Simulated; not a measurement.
# Nb2O5: normal modes, part 3 of 4

Aim: for Nb2O5, relax the cell and compute the harmonic modes.

DFT r2SCAN, scalar-relativistic, plane waves, PAW. The steps go on from the part before.

## 4. The relaxation

input.yaml reads:

```yaml
crystal:
  lattice:
    - [3.0462873345, -2.5767710987, 0.002965108]
    - [3.0462873345, 2.5767710987, 0.002965108]
    - [-2.7546408009, 0.0, 5.0631679429]
  atoms:
    - { symbol: Nb, position: [0.7698052857, 0.8490724123, 0.7055768708] }
    - { symbol: Nb, position: [0.1509275877, 0.2301947143, 0.2944231292] }
    - { symbol: O, position: [0.718363822, 0.281636178, 0.5] }
    - { symbol: O, position: [0.209728609, 0.6365286747, 0.6467796512] }
    - { symbol: O, position: [0.1134626008, 0.2377572306, 0.9631799093] }
    - { symbol: O, position: [0.7622427694, 0.8865373992, 0.0368200907] }
    - { symbol: O, position: [0.3634713253, 0.790271391, 0.3532203488] }
basis:
  ecutwfc: 500
kpoints:
  mp_grid: { grid: [8, 8, 6] }
hamiltonian:
  xc: r2scan
scf:
  occupations: { method: gaussian, width: 0.02 }
output:
  forces: true
  stress: true
  eigenvalues: true
relax:
  adjacent_minimum: "off"
  f_tol: 0.005
  max_steps: 80
  cell: { stress_tol: 0.05 }
```

The run is started by

```
dft run input.yaml --threads 2 --pin off --max-ram 5120MiB --backend cpu --events-out ev --progress --plain --runs-dir out
```

The log of the run:

```text
Warning: RAYON_NUM_THREADS=2 ignored (pool sized by the plan → 2); use --threads N
Engine: dft, aarch64-unknown-linux-gnu
Pseudopotentials: kind: paw
Pseudopotential: Nb, paw, valence charge 13, recommended cutoff 500 eV (meta_gga), Nb.paw
Pseudopotential: O, paw, valence charge 6, recommended cutoff 500 eV (meta_gga), O.paw
Functional definition: r2SCAN
  parameter k0 = 0.174
  parameter k1 = 0.065
  parameter a1 = 4.9479
  exchange = r2scan_x(k0 = k0, k1 = k1, a1 = a1)
  correlation = r2scan_c
Crystal: 7 atoms, lattice volume = 79.530 Å³
Basis set: ecut = 500 eV, 2027 PW (Γ), exchange–correlation on 120×120×180 points (64 copies of the dense FFT grid, shifted against one another)
Bands: 35, of which v1, the nominal top of the filled ones, is band 28 counted from 1 (27 counted from 0)
Symmetry: 2 space group operations
Space group: C2 (ITA 5), of the structure as read, at distance tolerance 4.3e-5 Å
k-points: 114 of 384 (time reversal used)
Non-local potential: Nb, projectors of the file, l = 0: 3, l = 1: 2, l = 2: 2, l = 3: 1
Non-local potential: O, projectors of the file, l = 0: 2, l = 1: 2, l = 2: 1
PAW form: soft (Blöchl's): semilocal exchange-correlation on the pseudo side does not see the compensation charge
PAW frozen core: Nb, regenerated for the run's functional (the file was generated under x = pbe(κ = 0.804, μ = 0.2195149727645171), c = pbe(β = 0.06672455060314922))
PAW frozen core: O, regenerated for the run's functional (the file was generated under x = pbe(κ = 0.804, μ = 0.2195149727645171), c = pbe(β = 0.06672455060314922))
PAW one-centre angular grid: Nb, 590 points (default); XC on 160 Gauss nodes
PAW one-centre angular grid: O, 302 points (default); XC on 160 Gauss nodes
Initial density: superposition of atomic densities (neutral atoms: chi_scale 0, normalization atom), corrected by the library's trained network
Initial wavefunctions: pseudopotential atomic-orbital guess
Functional: x = r2scan, c = r2scan; τ floored in thin density (d = 2e-4 eV/Å³)
SCF iter   1: F=—  HF=-11974.878799 eV  |F-HF|=—  |Δ(HF+E_count)|=         —  Δρ=2.09e-2  dr2=4.27e-1  dr2_τ=5.34e-1  ethr=1.77e-3  ⟨swp⟩=6.1  Hψ=16057  notcnv=0  defer=1
preconditioner: auto → Resta (q_TF=auto, 2.573 Å⁻¹)  ε∞=6.2  [insulator: Δε(μ)=2.620 eV  Ē_g=11.533 eV  σ=0.020 eV  W_gap=1.00  n_scr=28 (ndim 8)  ℏωp=26.3 eV  f_vac=0.053  D(μ)=0.00/eV (n_scr^D=0)  ε∞_Penn≈6.2]
SCF iter   2: F=—  HF=-11974.917946 eV  |F-HF|=—  |Δ(HF+E_count)|=   3.91e-2  Δρ=9.54e-3  dr2=2.43e-2  dr2_τ=2.67e-2  ethr=7.62e-4  ⟨swp⟩=3.0  Hψ=7754  notcnv=0  defer=226
SCF iter   3: F=—  HF=-11974.918440 eV  |F-HF|=—  |Δ(HF+E_count)|=   4.94e-4  Δρ=4.25e-3  dr2=6.50e-3  dr2_τ=6.44e-4  ethr=4.33e-5  ⟨swp⟩=2.0  Hψ=6616  notcnv=0  defer=226
SCF iter   4: F=—  HF=-11974.918959 eV  |F-HF|=—  |Δ(HF+E_count)|=   5.19e-4  Δρ=1.22e-3  dr2=4.94e-4  dr2_τ=6.83e-5  ethr=1.16e-5  ⟨swp⟩=2.0  Hψ=5926  notcnv=0  defer=226
SCF iter   5: F=—  HF=-11974.919095 eV  |F-HF|=—  |Δ(HF+E_count)|=   1.36e-4  Δρ=3.41e-4  dr2=8.59e-5  dr2_τ=1.05e-5  ethr=8.82e-7  ⟨swp⟩=2.0  Hψ=6596  notcnv=0  defer=226
SCF iter   6: F=—  HF=-11974.919092 eV  |F-HF|=—  |Δ(HF+E_count)|=   3.26e-6  Δρ=9.25e-5  dr2=8.23e-6  dr2_τ=7.02e-7  ethr=1.53e-7  ⟨swp⟩=2.0  Hψ=5363  notcnv=0  defer=226
SCF iter   7: F=—  HF=-11974.919094 eV  |F-HF|=—  |Δ(HF+E_count)|=   1.48e-6  Δρ=3.24e-5  dr2=8.33e-7  dr2_τ=7.85e-8  ethr=1.47e-8  ⟨swp⟩=2.0  Hψ=5754  notcnv=0  defer=226
SCF iter   8: F=—  HF=-11974.919094 eV  |F-HF|=—  |Δ(HF+E_count)|=   4.67e-8  Δρ=1.43e-5  dr2=1.56e-7  dr2_τ=1.59e-8  ethr=1.79e-10  ⟨swp⟩=10.1  Hψ=17923  notcnv=0
SCF iter   9: F=-11974.919094 eV  HF=-11974.919094 eV  |F-HF|=8.12e-9  |Δ(HF+E_count)|=   1.44e-8  Δρ=4.81e-6  dr2=1.61e-8  dr2_τ=2.45e-9  ethr=1.79e-10  ⟨swp⟩=4.0  Hψ=13030  notcnv=0
SCF 1 converged in 9 iterations: F = -11974.919094 eV  dr2 = 1.61e-8
relax step   1: F+E_penalty+E_count = -11974.91909361 eV  Δ(F+E_penalty+E_count) = +0.000e0 eV  max|allowed force component| = 2.457e-2 eV/Å  Δτ_max = 0.0000 Å  P = -0.040 GPa  Ω = 79.530 Å³  (9 SCF iters, dr2 threshold 1.00e-7 eV, accepted)
Crystal: 7 atoms, lattice volume = 79.524 Å³
Initial density: handed on by an earlier stage of this run
Initial wavefunctions: those handed on with the density
iter 1 solved again at ethr=2.13e-8 eV; its pass at ethr=3.10e-3 eV (dr2=1.19e-5 eV) is discarded
SCF iter   1: F=—  HF=-11974.919129 eV  |F-HF|=—  |Δ(HF+E_count)|=         —  Δρ=1.84e-4  dr2=1.18e-5  dr2_τ=3.10e-4  ethr=2.13e-8  ⟨swp⟩=2.4  Hψ=20301  notcnv=0
preconditioner: auto → Resta (q_TF=auto, 2.573 Å⁻¹)  ε∞=6.5  [insulator: Δε(μ)=2.303 eV  Ē_g=11.261 eV  σ=0.020 eV  W_gap=1.00  n_scr=28 (ndim 8)  ℏωp=26.3 eV  f_vac=0.057  D(μ)=0.00/eV (n_scr^D=0)  ε∞_Penn≈6.5]
SCF iter   2: F=—  HF=-11974.919165 eV  |F-HF|=—  |Δ(HF+E_count)|=   3.60e-5  Δρ=1.05e-4  dr2=4.51e-6  dr2_τ=4.99e-7  ethr=2.11e-8  ⟨swp⟩=2.0  Hψ=7071  notcnv=0
SCF iter   3: F=—  HF=-11974.919165 eV  |F-HF|=—  |Δ(HF+E_count)|=   2.67e-7  Δρ=3.11e-5  dr2=5.95e-7  dr2_τ=1.31e-7  ethr=8.06e-9  ⟨swp⟩=2.0  Hψ=6128  notcnv=0
SCF iter   4: F=—  HF=-11974.919165 eV  |F-HF|=—  |Δ(HF+E_count)|=   4.98e-8  Δρ=1.18e-5  dr2=6.09e-8  dr2_τ=1.50e-8  ethr=1.06e-9  ⟨swp⟩=2.0  Hψ=6093  notcnv=0
SCF iter   5: F=-11974.919165 eV  HF=-11974.919165 eV  |F-HF|=4.11e-9  |Δ(HF+E_count)|=   3.05e-8  Δρ=5.99e-6  dr2=1.87e-8  dr2_τ=1.95e-9  ethr=6.74e-11  ⟨swp⟩=4.0  Hψ=12762  notcnv=0
SCF 2 converged in 5 iterations: F = -11974.919165 eV  dr2 = 1.87e-8
relax step   2: F+E_penalty+E_count = -11974.91916501 eV  Δ(F+E_penalty+E_count) = -7.141e-5 eV  max|allowed force component| = 2.156e-2 eV/Å  Δτ_max = 0.0013 Å  P = -0.007 GPa  Ω = 79.524 Å³  energy of the carried Pulay correction = +4.187e-6 eV  (5 SCF iters, dr2 threshold 3.77e-8 eV, accepted)
Crystal: 7 atoms, lattice volume = 79.514 Å³
iter 1 solved again at ethr=2.11e-8 eV; its pass at ethr=3.10e-3 eV (dr2=1.18e-5 eV) is discarded
SCF iter   1: F=—  HF=-11974.919168 eV  |F-HF|=—  |Δ(HF+E_count)|=         —  Δρ=1.64e-4  dr2=1.36e-5  dr2_τ=2.29e-4  ethr=2.11e-8  ⟨swp⟩=2.2  Hψ=20290  notcnv=0
preconditioner: auto → Resta (q_TF=auto, 2.573 Å⁻¹)  ε∞=6.5  [insulator: Δε(μ)=2.305 eV  Ē_g=11.261 eV  σ=0.020 eV  W_gap=1.00  n_scr=28 (ndim 8)  ℏωp=26.3 eV  f_vac=0.057  D(μ)=0.00/eV (n_scr^D=0)  ε∞_Penn≈6.5]
SCF iter   2: F=—  HF=-11974.919224 eV  |F-HF|=—  |Δ(HF+E_count)|=   5.58e-5  Δρ=9.72e-5  dr2=4.44e-6  dr2_τ=4.36e-7  ethr=2.11e-8  ⟨swp⟩=2.0  Hψ=7182  notcnv=0
SCF iter   3: F=—  HF=-11974.919224 eV  |F-HF|=—  |Δ(HF+E_count)|=   1.34e-7  Δρ=5.44e-5  dr2=2.28e-6  dr2_τ=3.75e-7  ethr=7.93e-9  ⟨swp⟩=2.0  Hψ=6153  notcnv=0
SCF iter   4: F=—  HF=-11974.919224 eV  |F-HF|=—  |Δ(HF+E_count)|=   3.44e-7  Δρ=1.26e-5  dr2=7.55e-8  dr2_τ=1.01e-8  ethr=4.07e-9  ⟨swp⟩=2.0  Hψ=5640  notcnv=0
SCF iter   5: F=-11974.919224 eV  HF=-11974.919224 eV  |F-HF|=6.42e-10  |Δ(HF+E_count)|=   3.28e-8  Δρ=5.24e-6  dr2=1.78e-8  dr2_τ=1.54e-9  ethr=5.19e-11  ⟨swp⟩=4.4  Hψ=13160  notcnv=0
SCF 3 converged in 5 iterations: F = -11974.919224 eV  dr2 = 1.78e-8
relax step   3: F+E_penalty+E_count = -11974.91922375 eV  Δ(F+E_penalty+E_count) = -5.874e-5 eV  max|allowed force component| = 7.445e-3 eV/Å  Δτ_max = 0.0009 Å  P = +0.009 GPa  Ω = 79.514 Å³  energy of the carried Pulay correction = +1.066e-5 eV  (5 SCF iters, dr2 threshold 2.91e-8 eV, accepted)
Crystal: 7 atoms, lattice volume = 79.508 Å³
Basis set: ecut = 500 eV, 2031 PW (Γ), exchange–correlation on 120×120×180 points (64 copies of the dense FFT grid, shifted against one another)
iter 1 solved again at ethr=5.05e-9 eV; its pass at ethr=3.10e-3 eV (dr2=2.83e-6 eV) is discarded
SCF iter   1: F=—  HF=-11974.919214 eV  |F-HF|=—  |Δ(HF+E_count)|=         —  Δρ=8.67e-5  dr2=3.04e-6  dr2_τ=7.58e-5  ethr=5.05e-9  ⟨swp⟩=3.1  Hψ=21376  notcnv=0
preconditioner: auto → Resta (q_TF=auto, 2.573 Å⁻¹)  ε∞=6.5  [insulator: Δε(μ)=2.306 eV  Ē_g=11.261 eV  σ=0.020 eV  W_gap=1.00  n_scr=28 (ndim 8)  ℏωp=26.3 eV  f_vac=0.057  D(μ)=0.00/eV (n_scr^D=0)  ε∞_Penn≈6.5]
SCF iter   2: F=—  HF=-11974.919237 eV  |F-HF|=—  |Δ(HF+E_count)|=   2.34e-5  Δρ=5.19e-5  dr2=1.05e-6  dr2_τ=1.31e-7  ethr=5.05e-9  ⟨swp⟩=2.0  Hψ=7182  notcnv=0
SCF iter   3: F=—  HF=-11974.919237 eV  |F-HF|=—  |Δ(HF+E_count)|=   9.88e-8  Δρ=1.91e-5  dr2=2.61e-7  dr2_τ=4.92e-8  ethr=1.88e-9  ⟨swp⟩=2.0  Hψ=5897  notcnv=0
SCF iter   4: F=—  HF=-11974.919237 eV  |F-HF|=—  |Δ(HF+E_count)|=   1.80e-8  Δρ=6.37e-6  dr2=2.08e-8  dr2_τ=3.75e-9  ethr=4.66e-10  ⟨swp⟩=2.0  Hψ=6109  notcnv=0
SCF iter   5: F=-11974.919237 eV  HF=-11974.919237 eV  |F-HF|=8.00e-11  |Δ(HF+E_count)|=   8.69e-9  Δρ=2.61e-6  dr2=5.46e-9  dr2_τ=4.42e-10  ethr=1.15e-11  ⟨swp⟩=4.5  Hψ=13576  notcnv=0
SCF 4 converged in 5 iterations: F = -11974.919237 eV  dr2 = 5.46e-9
relax step   4: F+E_penalty+E_count = -11974.91923743 eV  Δ(F+E_penalty+E_count) = -1.368e-5 eV  max|allowed force component| = 4.814e-3 eV/Å  Δτ_max = 0.0005 Å  P = -0.013 GPa  Ω = 79.508 Å³  energy of the carried Pulay correction = +1.488e-5 eV  (5 SCF iters, dr2 threshold 6.45e-9 eV, accepted)
Initial wavefunctions: pseudopotential atomic-orbital guess (no wavefunctions were taken with the density)
iter 1 solved again at ethr=4.90e-8 eV; its pass at ethr=3.10e-3 eV (dr2=2.74e-5 eV) is discarded
SCF iter   1: F=—  HF=-11974.919218 eV  |F-HF|=—  |Δ(HF+E_count)|=         —  Δρ=1.25e-5  dr2=8.90e-9  dr2_τ=3.44e-9  ethr=4.90e-8  ⟨swp⟩=4.1  Hψ=29056  notcnv=0
SCF iter   2: F=—  HF=-11974.919219 eV  |F-HF|=—  |Δ(HF+E_count)|=   8.79e-7  Δρ=6.39e-6  dr2=3.09e-9  dr2_τ=1.41e-8  ethr=1.59e-11  ⟨swp⟩=2.8  Hψ=8345  notcnv=0
SCF iter   3: F=—  HF=-11974.919219 eV  |F-HF|=—  |Δ(HF+E_count)|=   2.00e-8  Δρ=1.39e-6  dr2=1.78e-9  dr2_τ=4.08e-10  ethr=5.51e-12  ⟨swp⟩=2.0  Hψ=5745  notcnv=0
SCF iter   4: F=—  HF=-11974.919219 eV  |F-HF|=—  |Δ(HF+E_count)|=  3.22e-10  Δρ=8.12e-7  dr2=1.71e-10  dr2_τ=2.24e-10  ethr=3.17e-12  ⟨swp⟩=2.1  Hψ=5490  notcnv=0
SCF iter   5: F=-11974.919219 eV  HF=-11974.919219 eV  |F-HF|=2.55e-11  |Δ(HF+E_count)|=  2.47e-10  Δρ=2.83e-7  dr2=2.62e-11  dr2_τ=2.53e-11  ethr=1.00e-12  ⟨swp⟩=4.1  Hψ=13252  notcnv=0
SCF 5 converged in 5 iterations: F = -11974.919219 eV  dr2 = 2.62e-11
relax step   5: F+E_penalty+E_count = -11974.91921921 eV  Δ(F+E_penalty+E_count) = +1.822e-5 eV  max|allowed force component| = 4.825e-3 eV/Å  Δτ_max = 0.0000 Å  P = -0.013 GPa  Ω = 79.508 Å³  stress off target by 3.44e-2 GPa  SCF on the basis re-selected at this cell (its energy is not comparable with the rows above)  (5 SCF iters)
basis re-selected at this cell: Δ(F+E_penalty+E_count) = +1.822e-5 eV, ΔP = +0.000 GPa vs the last step (what re-selecting the basis moved, of the pressure what is left beyond the Pulay correction that the steps carried, after the strain that the cell walked since its last selection, with what the two solves' SCF thresholds leave and, on support functions, any second-order correction that the steps lacked; it is no measure of the basis error at this ecutwfc). This SCF's stress stands 3.44e-2 GPa from its target on what of the cell is left free (relax.cell.stress_tol is 5.00e-2 GPa) and its largest allowed force component is 4.83e-3 eV/Å (relax.f_tol is 5.00e-3 eV/Å): within both
SCF converged after 5 iterations
Free energy (F): -11974.919219 eV
Harris-Foulkes:  -11974.919219 eV  (|F-HF|=2.55e-11)
Internal energy: -11974.919219 eV  (E = F + TS)
E sigma→0 (E₀):  -11974.919219 eV
Fermi energy:    10.929132 eV
--- Per-component energies (eV) ---
  E_band       = -347.734466
  E_kinetic    = 1666.606480
  E_local      = -3599.446006  (includes V_loc(G=0)·N_el)
  E_nonlocal   = 466.174243
  E_hartree    = 1226.453368
  E_xc         = -707.083972
  E_vxc        = -1001.886849  (∫ρ·V_xc dr)
  E_paw        = -6976.069865  (= ΣΔE_a)
  E_vpaw       = -395.221155  (= ΣTr[D̂ρ^β])
  E_aug_tail   = 0.005075  (compensation charges beyond the density's cutoff)
  E_vtau       = 63.126898  (kinetic-family band-sum trace: ∫τ·v_τ [+ j·A + Jᵃ·Aᵃ] dr)
  E_ewald      = -4051.013976
  E_core_change = -0.544566  (= ΣΔE_core)
  E_smearing   = -0.000000  (= −TS)
  E_closure    = 0.000000  (closes the sum)
  Σ components = -11974.919219   (vs F -11974.919219, Δ=0.00e0)
--- Forces (eV/Å), atoms counted from 1 ---
  atom   1  Nb    -0.00176515     0.00170218     0.00482528
  atom   2  Nb     0.00176515     0.00170218    -0.00482528
  atom   3  O     -0.00000000     0.00087717     0.00000000
  atom   4  O      0.00141944    -0.00216442    -0.00031522
  atom   5  O     -0.00364575     0.00002267    -0.00065616
  atom   6  O      0.00364575     0.00002267     0.00065616
  atom   7  O     -0.00141944    -0.00216442     0.00031522
  max |Σ_I F_I| component: 1.98e-6 eV/Å
--- Stress (GPa, compression-positive) ---
       -0.003447      -0.000000       0.009963
       -0.000000      -0.003296      -0.000000
        0.009966      -0.000000      -0.031161
  P = ⅓ Tr σ = -0.0126 GPa (-0.126 kbar)
--- Band table (eV; the first three rows and the last of 114) ---
  k-point 0: bands = ["-47.3404", "-47.2733", "-23.1801", "-22.8598", "-22.6715", "-22.6561", "-22.5631", "-22.4334", "-10.0154", "-8.2151", "-8.1737", "-7.7760", "-7.7303", "3.7731", "4.0885", "4.4684", "4.8780", "5.9402", "5.9777", "6.1737", "6.8255", "6.9428", "7.2459", "7.7495", "7.9496", "8.2830", "8.6785", "9.7763", "13.2178", "13.4212", "13.7318", "14.1752", "14.4057", "15.2476", "15.7375"]
  k-point 1: bands = ["-47.3360", "-47.2778", "-23.1444", "-22.8636", "-22.7143", "-22.6191", "-22.5630", "-22.4643", "-9.9155", "-8.2285", "-8.1988", "-7.8927", "-7.6968", "3.7869", "4.1604", "4.3400", "5.1061", "5.5402", "6.0728", "6.3292", "6.6386", "6.8581", "7.4736", "7.7751", "8.1081", "8.2287", "8.7381", "9.6679", "13.1039", "13.3520", "13.9657", "14.3462", "14.4177", "15.1033", "15.7130"]
  k-point 2: bands = ["-47.3237", "-47.2901", "-23.0525", "-22.8702", "-22.7695", "-22.6055", "-22.5661", "-22.5144", "-9.6706", "-8.3028", "-8.2424", "-8.1138", "-7.6457", "3.8640", "4.2082", "4.2972", "5.1390", "5.4197", "5.8800", "6.2128", "6.7208", "7.0226", "7.8081", "7.8284", "8.0052", "8.3447", "8.7959", "9.3565", "13.2508", "13.4282", "13.8485", "14.3808", "14.6913", "15.0087", "15.6848"]
  k-point 113: bands = ["-47.3265", "-47.2796", "-23.1078", "-22.9724", "-22.7860", "-22.6670", "-22.5505", "-22.5397", "-8.6290", "-8.3923", "-8.3327", "-8.1085", "-7.6894", "4.0943", "4.1333", "4.5589", "4.5652", "5.2955", "5.9299", "6.1338", "6.4773", "7.0895", "7.7718", "7.9346", "7.9523", "8.5480", "9.1388", "9.4504", "12.3957", "12.8050", "13.1963", "13.7990", "14.5222", "15.3413", "15.5304"]
--- Relaxed structure (4 steps of the walk, 4 accepted, 1 SCFs on fresh bases) ---
  F+E_penalty+E_count = -11974.91921921 eV   max|allowed force component| = 4.825e-3 eV/Å   (the final SCF, on the basis selected at the relaxed cell)
  cell:  # Å, volume = 79.5084 Å³
    - [3.0452813698398775, -2.576233826028917, 0.0038412860377611954]
    - [3.0452813698398775, 2.576233826028917, 0.0038412860377611954]
    - [-2.7522754392577253, -6.825456187559113e-20, 5.063753634122687]
  atoms:
    - { symbol: Nb, position: [0.769646766581644, 0.8487933224530384, 0.7055789375649724] }
    - { symbol: Nb, position: [0.15120667754696154, 0.2303532334183558, 0.29442106243502775] }
    - { symbol: O, position: [0.7182819467290844, 0.28171805327091576, 0.5000000000000001] }
    - { symbol: O, position: [0.20979690030923423, 0.636920627352979, 0.6469989220065699] }
    - { symbol: O, position: [0.11379997514084561, 0.23780963905479058, 0.9634376994111618] }
    - { symbol: O, position: [0.7621903609452098, 0.8862000248591545, 0.03656230058883861] }
    - { symbol: O, position: [0.36307937264702084, 0.7902030996907659, 0.3530010779934303] }
```

Run time: 2.3 min. Hardware: 2 threads of Arm Neoverse V2, shared host; peak memory 0.67 GiB.

Relaxation path:

```csv
step,energy from step 1 (eV/cell),largest force component (eV/Å),pressure (GPa),volume (Å³)
1,0.0000,0.0246,-0.04,79.53
2,-0.0001,0.0216,-0.01,79.52
3,-0.0001,0.0074,0.01,79.51
4,-0.0001,0.0048,-0.01,79.51
5,-0.0001,0.0048,-0.01,79.51
```

Step 1 is the start. Step 5 repeats the geometry before it on a plane-wave basis chosen anew for that cell, so its energy need not be comparable with the rows above.

Lengths and angles in the start's conventional setting:

|  | before | after | change |
| --- | --- | --- | --- |
| a (Å) | 6.093 | 6.091 | 0.0 % |
| b (Å) | 5.154 | 5.152 | 0.0 % |
| c (Å) | 5.764 | 5.763 | 0.0 % |
| β (°) | 118.49 | 118.45 | 0.0 % |
| volume (Å³/atom) | 11.36 | 11.36 | 0.0 % |
| shortest distance (Å) | 1.871 | 1.869 | -0.1 % |
| space group (0.01 Å) | C2 | C2 | same |

The run keeps the 2 symmetry operations of the start, so it could not have lowered the symmetry.

(Part 3 of 4 ends here.)
